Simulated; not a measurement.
# CsSmF4: a trial structure relaxed, part 2 of 3

The task: take a trial cell of CsSmF4 to zero force and stress.

DFT PBE, scalar-relativistic, plane waves, PAW; 4f electrons in the core of a trivalent norm-conserving potential.

**3. Coarse relaxation**

Input file input.yaml:

```yaml
crystal:
  lattice:
    - [0.0, 3.98818519, 3.98818519]
    - [3.98818519, 0.0, 3.98818519]
    - [3.98818519, 3.98818519, 0.0]
  atoms:
    - { symbol: Cs, position: [0.25, 0.25, 0.25] }
    - { symbol: Sm, position: [0.5, 0.5, 0.5] }
    - { symbol: F, position: [0.87487299, 0.37538102, 0.87487299] }
    - { symbol: F, position: [0.37538102, 0.87487299, 0.87487299] }
    - { symbol: F, position: [0.87487299, 0.87487299, 0.87487299] }
    - { symbol: F, position: [0.87487299, 0.87487299, 0.37538102] }
basis:
  ecutwfc: 690
kpoints:
  mp_grid: { grid: [4, 4, 4] }
hamiltonian:
  xc: pbe
  pseudopotentials:
    kind: paw
    paw: { Sm: "pseudopotentials/pbe/nc/lanthanide_3plus/Sm.nc.paw" }
scf:
  occupations: { method: gaussian, width: 0.1 }
  lower_state_search: "off"
output:
  forces: true
  stress: true
  eigenvalues: true
relax:
  adjacent_minimum: "off"
  f_tol: 0.04
  max_steps: 70
  cell: { stress_tol: 0.4 }
```

Run with:

```
$ dft run input.yaml --threads 1 --pin off --max-ram 2560MiB --backend cpu --events-out ev --progress --plain --runs-dir out
```

Output:

```text
Warning: RAYON_NUM_THREADS=1 ignored (pool sized by the plan → 1); use --threads N
Sm: read from a norm-conserving record beside PAW files; such a site has no one-centre terms, and under a hybrid no exact exchange with its core (scaled_semilocal), whatever hamiltonian.pseudopotentials.frozen_core_exchange says
Engine: dft, x86_64-unknown-linux-gnu
Pseudopotentials: kind: paw
Pseudopotential: Cs, paw, valence charge 9, recommended cutoff 420 eV (normal), Cs.paw
Pseudopotential: Sm, nc, valence charge 11, recommended cutoff 680.284656 eV (normal), <dir>
Pseudopotential: F, paw, valence charge 7, recommended cutoff 420 eV (normal), F.paw
Functional definition: PBE
  parameter kappa = 0.804
  parameter beta = 0.06672455060314922
  exchange = pbe_x(kappa = kappa, mu = beta*pi^2/3)
  correlation = pbe_c(beta = beta)
Crystal: 6 atoms, lattice volume = 126.869 Å³
Basis set: ecut = 690 eV, 5161 PW (Γ), exchange–correlation on 100×100×100 points (8 copies of the dense FFT grid, shifted against one another)
Bands: 30, of which v1, the nominal top of the filled ones, is band 24 counted from 1 (23 counted from 0)
Symmetry: 24 space group operations
Space group: F-43m (ITA 216), of the structure as read, at distance tolerance 5.0e-5 Å
k-points: 8 of 64 (time reversal used)
Non-local potential: Cs, projectors of the file, l = 0: 3, l = 1: 2, l = 2: 2, l = 3: 2
Non-local potential: Sm, projectors of the file, l = 0: 2, l = 1: 2, l = 2: 2, l = 3: 1
Non-local potential: F, projectors of the file, l = 0: 2, l = 1: 2, l = 2: 1
PAW form: soft (Blöchl's): semilocal exchange-correlation on the pseudo side does not see the compensation charge
PAW one-centre angular grid: Cs, 194 points (default); XC on 64 Gauss nodes
PAW one-centre angular grid: F, 110 points (default); XC on 64 Gauss nodes
Initial density: superposition of atomic densities (chi_scale 0.1, normalization cell, long waves kept (reshape's long-wave potential 0.01 eV rms))
Initial wavefunctions: pseudopotential atomic-orbital guess
Functional: x = pbe(κ = 0.804, μ = 0.2195149727645171), c = pbe(β = 0.06672455060314922)
SCF iter   1: F=—  HF=-10013.099543 eV  |F-HF|=—  |Δ(HF+E_count)|=         —  Δρ=4.29e-1  dr2=3.90e2  ethr=3.10e-3  ⟨swp⟩=6.2  Hψ=1101  notcnv=0
preconditioner: auto → Kerker (q_TF=auto, 2.320 Å⁻¹)  [metal: Δε(μ)=0.032 eV  Ē_g=7.412 eV  σ=0.100 eV  W_gap=0.18  n_scr=26 (ndim 8)  ℏωp=20.3 eV  f_vac=0.000  D(μ)=14.36/eV (n_scr^D=180)]
SCF iter   2: F=—  HF=-9996.817362 eV  |F-HF|=—  |Δ(HF+E_count)|=    1.63e1  Δρ=6.99e-2  dr2=8.02e0  ethr=3.10e-3  ⟨swp⟩=4.9  Hψ=758  notcnv=0  defer=1
preconditioner: auto → Resta (q_TF=auto, 2.320 Å⁻¹)  ε∞=4.1  [insulator: Δε(μ)=3.225 eV  Ē_g=12.406 eV  σ=0.100 eV  W_gap=1.00  n_scr=26 (ndim 8)  ℏωp=21.9 eV  f_vac=0.000  D(μ)=0.00/eV (n_scr^D=0)  ε∞_Penn≈4.1]
SCF iter   3: F=—  HF=-9995.432371 eV  |F-HF|=—  |Δ(HF+E_count)|=    1.38e0  Δρ=4.83e-2  dr2=4.92e0  ethr=3.10e-3  ⟨swp⟩=2.9  Hψ=435  notcnv=0  defer=11
SCF iter   4: F=—  HF=-9993.764390 eV  |F-HF|=—  |Δ(HF+E_count)|=    1.67e0  Δρ=1.70e-2  dr2=8.06e-1  ethr=3.10e-3  ⟨swp⟩=4.5  Hψ=590  notcnv=0  defer=8
SCF iter   5: F=—  HF=-9993.619712 eV  |F-HF|=—  |Δ(HF+E_count)|=   1.45e-1  Δρ=9.17e-3  dr2=2.29e-1  ethr=1.68e-3  ⟨swp⟩=3.2  Hψ=335  notcnv=0  defer=9
SCF iter   6: F=—  HF=-9993.573548 eV  |F-HF|=—  |Δ(HF+E_count)|=   4.62e-2  Δρ=4.35e-3  dr2=4.65e-2  ethr=4.78e-4  ⟨swp⟩=2.0  Hψ=429  notcnv=0  defer=9
SCF iter   7: F=—  HF=-9993.563560 eV  |F-HF|=—  |Δ(HF+E_count)|=   9.99e-3  Δρ=8.50e-4  dr2=2.04e-3  ethr=9.69e-5  ⟨swp⟩=1.9  Hψ=302  notcnv=0  defer=9
SCF iter   8: F=—  HF=-9993.563145 eV  |F-HF|=—  |Δ(HF+E_count)|=   4.16e-4  Δρ=2.08e-4  dr2=1.11e-4  ethr=4.25e-6  ⟨swp⟩=2.4  Hψ=372  notcnv=0  defer=9
SCF iter   9: F=—  HF=-9993.563140 eV  |F-HF|=—  |Δ(HF+E_count)|=   4.69e-6  Δρ=1.27e-4  dr2=4.07e-5  ethr=2.31e-7  ⟨swp⟩=1.5  Hψ=244  notcnv=0  defer=9
SCF iter  10: F=—  HF=-9993.563051 eV  |F-HF|=—  |Δ(HF+E_count)|=   8.85e-5  Δρ=8.46e-6  dr2=1.29e-7  ethr=8.47e-8  ⟨swp⟩=1.9  Hψ=297  notcnv=0  defer=9
SCF iter  11: F=-9993.563051 eV  HF=-9993.563051 eV  |F-HF|=4.73e-11  |Δ(HF+E_count)|=   1.15e-8  Δρ=1.31e-6  dr2=1.05e-9  ethr=2.08e-10  ⟨swp⟩=13.0  Hψ=1343  notcnv=0
SCF 1 converged in 11 iterations: F = -9993.563051 eV  dr2 = 1.05e-9
relax step   1: F+E_penalty+E_count = -9993.56305137 eV  Δ(F+E_penalty+E_count) = +0.000e0 eV  max|allowed force component| = 1.188e-1 eV/Å  Δτ_max = 0.0000 Å  P = -11.427 GPa  Ω = 126.869 Å³  (11 SCF iters, dr2 threshold 1.00e-7 eV, accepted)
Crystal: 6 atoms, lattice volume = 109.204 Å³
Basis set: ecut = 690 eV, 4573 PW (Γ), exchange–correlation on 100×100×100 points (8 copies of the dense FFT grid, shifted against one another)
Initial density: handed on by an earlier stage of this run
Initial wavefunctions: those handed on with the density
iter 1 solved again at ethr=1.66e-3 eV; its pass at ethr=3.10e-3 eV (dr2=7.96e-1 eV) is discarded
SCF iter   1: F=—  HF=-9994.920269 eV  |F-HF|=—  |Δ(HF+E_count)|=         —  Δρ=2.26e-2  dr2=7.97e-1  ethr=1.66e-3  ⟨swp⟩=1.0  Hψ=1440  notcnv=0
preconditioner: auto → Resta (q_TF=auto, 2.379 Å⁻¹)  ε∞=5.6  [insulator: Δε(μ)=0.890 eV  Ē_g=11.285 eV  σ=0.100 eV  W_gap=1.00  n_scr=26 (ndim 8)  ℏωp=24.1 eV  f_vac=0.000  D(μ)=0.00/eV (n_scr^D=0)  ε∞_Penn≈5.6]
SCF iter   2: F=—  HF=-9994.787061 eV  |F-HF|=—  |Δ(HF+E_count)|=   1.33e-1  Δρ=5.80e-3  dr2=7.80e-2  ethr=1.66e-3  ⟨swp⟩=2.1  Hψ=289  notcnv=0
SCF iter   3: F=—  HF=-9994.772918 eV  |F-HF|=—  |Δ(HF+E_count)|=   1.41e-2  Δρ=2.05e-3  dr2=6.54e-3  ethr=1.63e-4  ⟨swp⟩=1.9  Hψ=280  notcnv=0
SCF iter   4: F=—  HF=-9994.770866 eV  |F-HF|=—  |Δ(HF+E_count)|=   2.05e-3  Δρ=6.29e-4  dr2=2.94e-4  ethr=1.36e-5  ⟨swp⟩=2.2  Hψ=398  notcnv=0
SCF iter   5: F=—  HF=-9994.770787 eV  |F-HF|=—  |Δ(HF+E_count)|=   7.94e-5  Δρ=3.01e-4  dr2=6.00e-5  ethr=6.12e-7  ⟨swp⟩=2.1  Hψ=403  notcnv=0
SCF iter   6: F=—  HF=-9994.770772 eV  |F-HF|=—  |Δ(HF+E_count)|=   1.53e-5  Δρ=4.42e-5  dr2=1.17e-6  ethr=1.25e-7  ⟨swp⟩=2.0  Hψ=399  notcnv=0
SCF iter   7: F=-9994.770772 eV  HF=-9994.770772 eV  |F-HF|=1.47e-8  |Δ(HF+E_count)|=   2.30e-7  Δρ=6.40e-6  dr2=4.75e-8  ethr=1.25e-9  ⟨swp⟩=7.0  Hψ=1143  notcnv=0
SCF 2 converged in 7 iterations: F = -9994.770772 eV  dr2 = 4.75e-8
relax step   2: F+E_penalty+E_count = -9994.77077196 eV  Δ(F+E_penalty+E_count) = -1.208e0 eV  max|allowed force component| = 3.370e-3 eV/Å  Δτ_max = 0.0256 Å  P = -9.754 GPa  Ω = 109.204 Å³  energy of the carried Pulay correction = +3.723e-4 eV  (7 SCF iters, dr2 threshold 6.00e-7 eV, accepted)
Crystal: 6 atoms, lattice volume = 93.261 Å³
Basis set: ecut = 690 eV, 3839 PW (Γ), exchange–correlation on 100×100×100 points (8 copies of the dense FFT grid, shifted against one another)
iter 1 solved again at ethr=1.45e-3 eV; its pass at ethr=3.10e-3 eV (dr2=6.98e-1 eV) is discarded
SCF iter   1: F=—  HF=-9995.654950 eV  |F-HF|=—  |Δ(HF+E_count)|=         —  Δρ=2.19e-2  dr2=6.98e-1  ethr=1.45e-3  ⟨swp⟩=1.2  Hψ=1491  notcnv=0
preconditioner: auto → none  [insulator: Δε(μ)=1.250 eV  Ē_g=12.083 eV  σ=0.100 eV  W_gap=1.00  n_scr=14 (ndim 8)  ℏωp=26.1 eV  f_vac=0.000  D(μ)=0.00/eV (n_scr^D=0)  ε∞_Penn≈5.7]
SCF iter   2: F=—  HF=-9995.499749 eV  |F-HF|=—  |Δ(HF+E_count)|=   1.55e-1  Δρ=4.89e-3  dr2=1.43e-2  ethr=1.45e-3  ⟨swp⟩=3.1  Hψ=443  notcnv=0
SCF iter   3: F=—  HF=-9995.495364 eV  |F-HF|=—  |Δ(HF+E_count)|=   4.39e-3  Δρ=1.79e-3  dr2=1.83e-3  ethr=2.97e-5  ⟨swp⟩=2.8  Hψ=446  notcnv=0
SCF iter   4: F=—  HF=-9995.495031 eV  |F-HF|=—  |Δ(HF+E_count)|=   3.33e-4  Δρ=2.95e-4  dr2=4.33e-5  ethr=3.82e-6  ⟨swp⟩=2.1  Hψ=388  notcnv=0
SCF iter   5: F=—  HF=-9995.494959 eV  |F-HF|=—  |Δ(HF+E_count)|=   7.26e-5  Δρ=7.11e-5  dr2=2.08e-6  ethr=9.02e-8  ⟨swp⟩=2.1  Hψ=406  notcnv=0
SCF iter   6: F=-9995.494960 eV  HF=-9995.494961 eV  |F-HF|=1.91e-7  |Δ(HF+E_count)|=   2.02e-6  Δρ=1.95e-5  dr2=3.55e-7  ethr=1.25e-9  ⟨swp⟩=7.6  Hψ=1176  notcnv=0
SCF 3 converged in 6 iterations: F = -9995.494960 eV  dr2 = 3.55e-7
relax step   3: F+E_penalty+E_count = -9995.49496049 eV  Δ(F+E_penalty+E_count) = -7.242e-1 eV  max|allowed force component| = 1.055e-1 eV/Å  Δτ_max = 0.0204 Å  P = -3.789 GPa  Ω = 93.261 Å³  energy of the carried Pulay correction = +7.599e-4 eV  (6 SCF iters, dr2 threshold 6.00e-7 eV, accepted)
Crystal: 6 atoms, lattice volume = 85.156 Å³
Basis set: ecut = 690 eV, 3479 PW (Γ), exchange–correlation on 100×100×100 points (8 copies of the dense FFT grid, shifted against one another)
iter 1 solved again at ethr=4.35e-4 eV; its pass at ethr=3.10e-3 eV (dr2=2.09e-1 eV) is discarded
SCF iter   1: F=—  HF=-9995.581323 eV  |F-HF|=—  |Δ(HF+E_count)|=         —  Δρ=1.32e-2  dr2=2.08e-1  ethr=4.35e-4  ⟨swp⟩=1.9  Hψ=1427  notcnv=0
preconditioner: auto → none  [insulator: Δε(μ)=1.742 eV  Ē_g=12.807 eV  σ=0.100 eV  W_gap=1.00  n_scr=14 (ndim 8)  ℏωp=27.3 eV  f_vac=0.000  D(μ)=0.00/eV (n_scr^D=0)  ε∞_Penn≈5.5]
SCF iter   2: F=—  HF=-9995.524027 eV  |F-HF|=—  |Δ(HF+E_count)|=   5.73e-2  Δρ=3.79e-3  dr2=5.31e-3  ethr=4.34e-4  ⟨swp⟩=3.0  Hψ=419  notcnv=0
SCF iter   3: F=—  HF=-9995.522685 eV  |F-HF|=—  |Δ(HF+E_count)|=   1.34e-3  Δρ=1.34e-3  dr2=5.75e-4  ethr=1.11e-5  ⟨swp⟩=2.1  Hψ=411  notcnv=0
SCF iter   4: F=—  HF=-9995.522612 eV  |F-HF|=—  |Δ(HF+E_count)|=   7.36e-5  Δρ=2.95e-4  dr2=1.55e-5  ethr=1.20e-6  ⟨swp⟩=2.5  Hψ=441  notcnv=0
SCF iter   5: F=—  HF=-9995.522629 eV  |F-HF|=—  |Δ(HF+E_count)|=   1.70e-5  Δρ=5.71e-5  dr2=1.20e-6  ethr=3.22e-8  ⟨swp⟩=2.2  Hψ=403  notcnv=0
SCF iter   6: F=-9995.522630 eV  HF=-9995.522630 eV  |F-HF|=8.82e-9  |Δ(HF+E_count)|=   8.04e-7  Δρ=1.06e-5  dr2=5.92e-8  ethr=1.25e-9  ⟨swp⟩=7.0  Hψ=1129  notcnv=0
SCF 4 converged in 6 iterations: F = -9995.522630 eV  dr2 = 5.92e-8
relax step   4: F+E_penalty+E_count = -9995.52262964 eV  Δ(F+E_penalty+E_count) = -2.767e-2 eV  max|allowed force component| = 2.005e-1 eV/Å  Δτ_max = 0.0344 Å  P = +3.040 GPa  Ω = 85.156 Å³  energy of the carried Pulay correction = +9.793e-4 eV  (6 SCF iters, dr2 threshold 6.00e-7 eV, accepted)
Crystal: 6 atoms, lattice volume = 88.539 Å³
Basis set: ecut = 690 eV, 3695 PW (Γ), exchange–correlation on 100×100×100 points (8 copies of the dense FFT grid, shifted against one another)
iter 1 solved again at ethr=8.67e-5 eV; its pass at ethr=3.10e-3 eV (dr2=4.16e-2 eV) is discarded
SCF iter   1: F=—  HF=-9995.575647 eV  |F-HF|=—  |Δ(HF+E_count)|=         —  Δρ=6.11e-3  dr2=4.11e-2  ethr=8.67e-5  ⟨swp⟩=2.0  Hψ=1306  notcnv=0
preconditioner: auto → none  [insulator: Δε(μ)=2.216 eV  Ē_g=12.918 eV  σ=0.100 eV  W_gap=1.00  n_scr=14 (ndim 8)  ℏωp=26.8 eV  f_vac=0.000  D(μ)=0.00/eV (n_scr^D=0)  ε∞_Penn≈5.3]
SCF iter   2: F=—  HF=-9995.562983 eV  |F-HF|=—  |Δ(HF+E_count)|=   1.27e-2  Δρ=2.15e-3  dr2=1.48e-3  ethr=8.56e-5  ⟨swp⟩=2.0  Hψ=392  notcnv=0
SCF iter   3: F=—  HF=-9995.562631 eV  |F-HF|=—  |Δ(HF+E_count)|=   3.52e-4  Δρ=7.84e-4  dr2=1.45e-4  ethr=3.09e-6  ⟨swp⟩=2.4  Hψ=402  notcnv=0
SCF iter   4: F=—  HF=-9995.562574 eV  |F-HF|=—  |Δ(HF+E_count)|=   5.70e-5  Δρ=1.97e-4  dr2=6.18e-6  ethr=3.01e-7  ⟨swp⟩=2.9  Hψ=501  notcnv=0
iter 5 did not close the SCF: its close was put off for the readings that it lacked (scf_convergence_deferred on its scf_iter line)
SCF iter   5: F=-9995.562580 eV  HF=-9995.562580 eV  |F-HF|=1.03e-7  |Δ(HF+E_count)|=   6.16e-6  Δρ=2.60e-5  dr2=2.04e-7  ethr=1.29e-8  ⟨swp⟩=2.0  Hψ=394  notcnv=0
SCF iter   6: F=-9995.562580 eV  HF=-9995.562580 eV  |F-HF|=3.64e-9  |Δ(HF+E_count)|=   1.52e-7  Δρ=3.58e-6  dr2=8.87e-9  ethr=4.26e-10  ⟨swp⟩=4.2  Hψ=1057  notcnv=0
SCF 5 converged in 6 iterations: F = -9995.562580 eV  dr2 = 8.87e-9
relax step   5: F+E_penalty+E_count = -9995.56258018 eV  Δ(F+E_penalty+E_count) = -3.995e-2 eV  max|allowed force component| = 1.061e-2 eV/Å  Δτ_max = 0.0227 Å  P = -0.310 GPa  Ω = 88.539 Å³  energy of the carried Pulay correction = +8.857e-4 eV  (6 SCF iters, dr2 threshold 6.00e-7 eV, accepted)
Basis set: ecut = 690 eV, 3695 PW (Γ), exchange–correlation on 90×90×90 points (8 copies of the dense FFT grid, shifted against one another)
Initial wavefunctions: pseudopotential atomic-orbital guess (no wavefunctions were taken with the density)
iter 1 solved again at ethr=1.23e-6 eV; its pass at ethr=3.10e-3 eV (dr2=5.93e-4 eV) is discarded
SCF iter   1: F=—  HF=-9995.558394 eV  |F-HF|=—  |Δ(HF+E_count)|=         —  Δρ=4.01e-4  dr2=8.47e-6  ethr=1.23e-6  ⟨swp⟩=4.1  Hψ=1873  notcnv=0
preconditioner: auto → none  [insulator: Δε(μ)=2.038 eV  Ē_g=12.808 eV  σ=0.100 eV  W_gap=1.00  n_scr=14 (ndim 8)  ℏωp=26.8 eV  f_vac=0.000  D(μ)=0.00/eV (n_scr^D=0)  ε∞_Penn≈5.4]
SCF iter   2: F=—  HF=-9995.558441 eV  |F-HF|=—  |Δ(HF+E_count)|=   4.73e-5  Δρ=2.01e-4  dr2=2.10e-6  ethr=1.77e-8  ⟨swp⟩=2.9  Hψ=428  notcnv=0
SCF iter   3: F=—  HF=-9995.558522 eV  |F-HF|=—  |Δ(HF+E_count)|=   8.11e-5  Δρ=6.01e-6  dr2=1.47e-8  ethr=4.37e-9  ⟨swp⟩=2.2  Hψ=403  notcnv=0
iter 4 did not close the SCF: its close was put off for the readings that it lacked (scf_convergence_deferred on its scf_iter line)
SCF iter   4: F=-9995.558522 eV  HF=-9995.558522 eV  |F-HF|=1.52e-9  |Δ(HF+E_count)|=  1.86e-10  Δρ=1.94e-6  dr2=2.87e-9  ethr=3.07e-11  ⟨swp⟩=2.9  Hψ=450  notcnv=0
iter 5 did not close the SCF: its close was put off for the readings that it lacked (scf_convergence_deferred on its scf_iter line)
SCF iter   5: F=-9995.558522 eV  HF=-9995.558522 eV  |F-HF|=1.20e-10  |Δ(HF+E_count)|=  9.46e-11  Δρ=5.46e-7  dr2=2.68e-10  ethr=5.98e-12  ⟨swp⟩=2.5  Hψ=425  notcnv=0
SCF iter   6: F=-9995.558522 eV  HF=-9995.558522 eV  |F-HF|=3.64e-12  |Δ(HF+E_count)|=  1.82e-11  Δρ=1.30e-7  dr2=1.17e-11  ethr=1.00e-12  ⟨swp⟩=3.0  Hψ=738  notcnv=0
SCF 6 converged in 6 iterations: F = -9995.558522 eV  dr2 = 1.17e-11
relax step   6: F+E_penalty+E_count = -9995.55852236 eV  Δ(F+E_penalty+E_count) = +4.058e-3 eV  max|allowed force component| = 1.067e-2 eV/Å  Δτ_max = 0.0000 Å  P = -0.290 GPa  Ω = 88.539 Å³  stress off target by 2.90e-1 GPa  SCF on the basis re-selected at this cell (its energy is not comparable with the rows above)  (6 SCF iters)
basis re-selected at this cell: Δ(F+E_penalty+E_count) = +4.058e-3 eV, ΔP = +0.019 GPa vs the last step (what re-selecting the basis moved, of the pressure what is left beyond the Pulay correction that the steps carried, after the strain that the cell walked since its last selection, with what the two solves' SCF thresholds leave and, on support functions, any second-order correction that the steps lacked; it is no measure of the basis error at this ecutwfc). The dense FFT grid was sized anew with the basis: this SCF ran on 45×45×45 points, the steps before it on 50×50×50, so part of this shift can come from that change (see relax.cell in the input reference). This SCF's stress stands 2.90e-1 GPa from its target on what of the cell is left free (relax.cell.stress_tol is 4.00e-1 GPa) and its largest allowed force component is 1.07e-2 eV/Å (relax.f_tol is 4.00e-2 eV/Å): within both
SCF converged after 6 iterations
Free energy (F): -9995.558522 eV
Harris-Foulkes:  -9995.558522 eV  (|F-HF|=3.64e-12)
Internal energy: -9995.558522 eV  (E = F + TS)
E sigma→0 (E₀):  -9995.558522 eV
Fermi energy:    9.708906 eV
--- Per-component energies (eV) ---
  E_band       = -106.692678
  E_kinetic    = 1221.354519
  E_local      = -2569.513964  (includes V_loc(G=0)·N_el)
  E_nonlocal   = 357.530872
  E_hartree    = 945.446399
  E_xc         = -766.007365
  E_vxc        = -723.703253  (∫ρ·V_xc dr)
  E_paw        = -5867.585337  (= ΣΔE_a)
  E_vpaw       = -283.254511  (= ΣTr[D̂ρ^β])
  E_aug_tail   = 0.000689  (compensation charges beyond the density's cutoff)
  E_ewald      = -3316.784336
  E_smearing   = -0.000000  (= −TS)
  E_closure    = 0.000000  (closes the sum)
  Σ components = -9995.558522   (vs F -9995.558522, Δ=0.00e0)
--- Forces (eV/Å), atoms counted from 1 ---
  atom   1  Cs     0.00000000     0.00000000     0.00000000
  atom   2  Sm     0.00000000     0.00000000     0.00000000
  atom   3  F      0.01067010    -0.01067010     0.01067010
  atom   4  F     -0.01067010     0.01067010     0.01067010
  atom   5  F     -0.01067010    -0.01067010    -0.01067010
  atom   6  F      0.01067010     0.01067010    -0.01067010
  max |Σ_I F_I| component: 2.08e-17 eV/Å
--- Stress (GPa, compression-positive) ---
       -0.290191       0.000000      -0.000000
        0.000000      -0.290191       0.000000
       -0.000000       0.000000      -0.290191
  P = ⅓ Tr σ = -0.2902 GPa (-2.902 kbar)
--- Band table (eV; the first three rows and the last of 8) ---
  k-point 0: bands = ["-34.0254", "-13.3105", "-13.2450", "-13.2450", "-13.2450", "-11.8563", "-11.5064", "-11.5064", "-11.5064", "0.0654", "0.0654", "0.0654", "4.8433", "4.9286", "4.9286", "5.5565", "5.5565", "5.5565", "7.5210", "7.5210", "7.5210", "8.6917", "8.6917", "8.6917", "11.9288", "11.9288", "11.9288", "12.1935", "12.1935", "12.6442"]
  k-point 1: bands = ["-34.0245", "-13.7135", "-13.2497", "-13.2497", "-12.6985", "-11.9677", "-11.5681", "-11.5110", "-11.5110", "0.0930", "0.0930", "0.3101", "5.0283", "5.2499", "5.2499", "5.3872", "5.7129", "5.7129", "7.1359", "7.1359", "7.5301", "8.0679", "8.6268", "8.6268", "11.5554", "11.5554", "11.6868", "12.3038", "12.3038", "13.6211"]
  k-point 2: bands = ["-34.0235", "-13.8471", "-13.2543", "-13.2543", "-12.4632", "-12.0376", "-11.6194", "-11.5158", "-11.5158", "0.1314", "0.1314", "0.4204", "5.1842", "5.4359", "5.4359", "5.9610", "6.1714", "6.1714", "6.6145", "6.6145", "7.2320", "7.5392", "8.5666", "8.5666", "10.8522", "11.5385", "11.5385", "11.9725", "11.9725", "13.7415"]
  k-point 7: bands = ["-34.0229", "-13.7821", "-13.4268", "-13.3288", "-12.1324", "-11.9655", "-11.9192", "-11.5329", "-11.4443", "0.0205", "0.3016", "0.5020", "5.5966", "5.6133", "5.6700", "5.9820", "5.9887", "6.4578", "6.6456", "6.7164", "7.0857", "7.0930", "8.3626", "8.3649", "10.7295", "10.7926", "11.6059", "11.8635", "12.0149", "13.7871"]
--- Relaxed structure (5 steps of the walk, 5 accepted, 1 SCFs on fresh bases) ---
  F+E_penalty+E_count = -9995.55852236 eV   max|allowed force component| = 1.067e-2 eV/Å   (the final SCF, on the basis selected at the relaxed cell)
  cell:  # Å, volume = 88.5389 Å³
    - [2.5764501195364245e-34, 3.5375405873249597, 3.5375405873249592]
    - [3.5375405873249597, -2.3360642990961214e-33, 3.5375405873249592]
    - [3.5375405873249597, 3.5375405873249597, 1.4792040334475688e-34]
  atoms:
    - { symbol: Cs, position: [0.25, 0.25, 0.25] }
    - { symbol: Sm, position: [0.5, 0.5, 0.5] }
    - { symbol: F, position: [0.8736508695892296, 0.37904739123231135, 0.8736508695892296] }
    - { symbol: F, position: [0.37904739123231135, 0.8736508695892296, 0.8736508695892296] }
    - { symbol: F, position: [0.8736508695892297, 0.8736508695892297, 0.8736508695892294] }
    - { symbol: F, position: [0.8736508695892297, 0.8736508695892297, 0.37904739123231124] }
```

It took 74 s on 1 thread of Intel Xeon at 2.50GHz (Skylake/Cascade Lake), shared host; peak memory 0.45 GiB.

Relaxation path:

| step | energy from step 1 (eV/cell) | largest force component (eV/Å) | pressure (GPa) | volume (Å³) |
| --- | --- | --- | --- | --- |
| 1 | 0.0000 | 0.1188 | -11.43 | 126.87 |
| 2 | -1.2077 | 0.0034 | -9.75 | 109.20 |
| 3 | -1.9319 | 0.1055 | -3.79 | 93.26 |
| 4 | -1.9596 | 0.2005 | 3.04 | 85.16 |
| 5 | -1.9995 | 0.0106 | -0.31 | 88.54 |
| 6 | -1.9955 | 0.0107 | -0.29 | 88.54 |

Step 1 is the start. Step 6 repeats the geometry before it on a plane-wave basis chosen anew for that cell, so its energy need not be comparable with the rows above.

Lengths and angles in the start's conventional setting:

|  | before | after | change |
| --- | --- | --- | --- |
| a (Å) | 7.976 | 7.075 | -11.3 % |
| b (Å) | 7.976 | 7.075 | -11.3 % |
| c (Å) | 7.976 | 7.075 | -11.3 % |
| volume (Å³/atom) | 21.14 | 14.76 | -30.2 % |
| shortest distance (Å) | 2.817 | 2.474 | -12.2 % |
| space group (0.01 Å) | F-43m | F-43m | same |

The run keeps the 24 symmetry operations of the start, so it could not have lowered the symmetry.

(Part 2 of 3 ends here.)
